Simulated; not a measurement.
# Mo2N: element swaps in one structure

The structure type of Mo2N is kept and its elements are changed: Mo → W, N → P. Wanted are volume, gap and formation energy of each.

Computed with an electronic-structure code (DFT r2SCAN, scalar-relativistic, plane waves, PAW, unless a step's input says otherwise).

2 further runs of the same task are left out: 2 set aside as unsound or not needed.

**1. Starting point**

Symmetry: R-3m, No. 166, trigonal system. The conventional cell has a = 2.881 Å, b = 2.881 Å, c = 14.973 Å, α = 90.00°, β = 90.00°, γ = 120.00°. Mo (site symmetry 3m) has 3 N at 2.15 Å as nearest neighbours. Around N (site symmetry -3m) lie 6 Mo at 2.15 Å.

Structure file:

```
Mo N
1.0
     1.44029    0.83155    4.99083
    -1.44029    0.83155    4.99083
     0.00000   -1.66310    4.99083
Mo N
2 1
Direct
  0.24283 0.24283 0.24283
  0.75717 0.75717 0.75717
  0.00000 0.00000 0.00000
```

It goes back to an entry of the Materials Project, which need not be the stable form.

It is the result of an earlier relaxation at this level (volume 11.95 Å³/atom; gap on the mesh: none (metal)).

**2. Swap Mo → W, N → P**

PW2 starts from the relaxed positions of Mo2N, with all lengths scaled by 1.091, a guess from tabulated radii.

**3. Quick check of gap, pressure and forces (PW2)**

Contents of input.yaml:

```yaml
crystal:
  lattice:
    - [1.570812068, 0.9069087703, 5.4431318446]
    - [-1.570812068, 0.9069087703, 5.4431318446]
    - [0.0, -1.8138175406, 5.4431318446]
  atoms:
    - { symbol: W, position: [0.2428328877, 0.2428328877, 0.2428328877] }
    - { symbol: W, position: [0.7571671123, 0.7571671123, 0.7571671123] }
    - { symbol: P, position: [0.0, 0.0, 0.0] }
basis:
  ecutwfc: 500
kpoints:
  mp_grid: { grid: [6, 6, 6] }
hamiltonian:
  xc: r2scan
scf:
  occupations: { method: gaussian, width: 0.1 }
output:
  forces: true
  stress: true
  eigenvalues: true
```

Started as:

```console
$ dft run input.yaml --threads 1 --pin off --max-ram 2560MiB --backend cpu --events-out ev --progress --plain --runs-dir out
```

The program printed, shortened:

```text
[...]
SCF converged after 7 iterations
Free energy (F): -21552.381469 eV
[...]
E sigma→0 (E₀):  -21552.377837 eV
Entropy (-TS):   -0.007265 eV (-2.422 meV/atom)
Fermi energy:    18.594909 eV
[...]
--- Forces (eV/Å), atoms counted from 1 ---
  atom   1  W      0.00000000    -0.00000000    -2.70256691
  atom   2  W      0.00000000     0.00000000     2.70256691
  atom   3  P     -0.00000000     0.00000000     0.00000000
[...]
--- Stress (GPa, compression-positive) ---
        4.075037       0.000000       0.000000
        0.000000       4.075037      -0.000000
        0.000000       0.000000      -3.709931
  P = ⅓ Tr σ = 1.4800 GPa (14.800 kbar)
--- Band table (eV; the first three rows and the last of 32) ---
  k-point 0: bands = ["-57.3253", "-57.3004", "-21.2329", "-20.8216", "-20.8074", "-20.8074", "-20.7554", "-20.7554", "3.6522", "10.4933", "13.9499", "14.8276", "14.8276", "16.9298", "17.1502", "17.1502", "18.1717", "18.1717", "19.9060", "20.3964", "20.3964"]
[...]
```

Wall time 4.2 s (1 thread of Arm Neoverse V2, shared host); peak memory 0.43 GiB.

Read-out: pressure 1.5 GPa, largest force 2.70 eV/Å, gap on this mesh none (metal). Stress or forces are large, so a loose relaxation on a coarse mesh comes first.

(Part 1 of 3 ends here.)
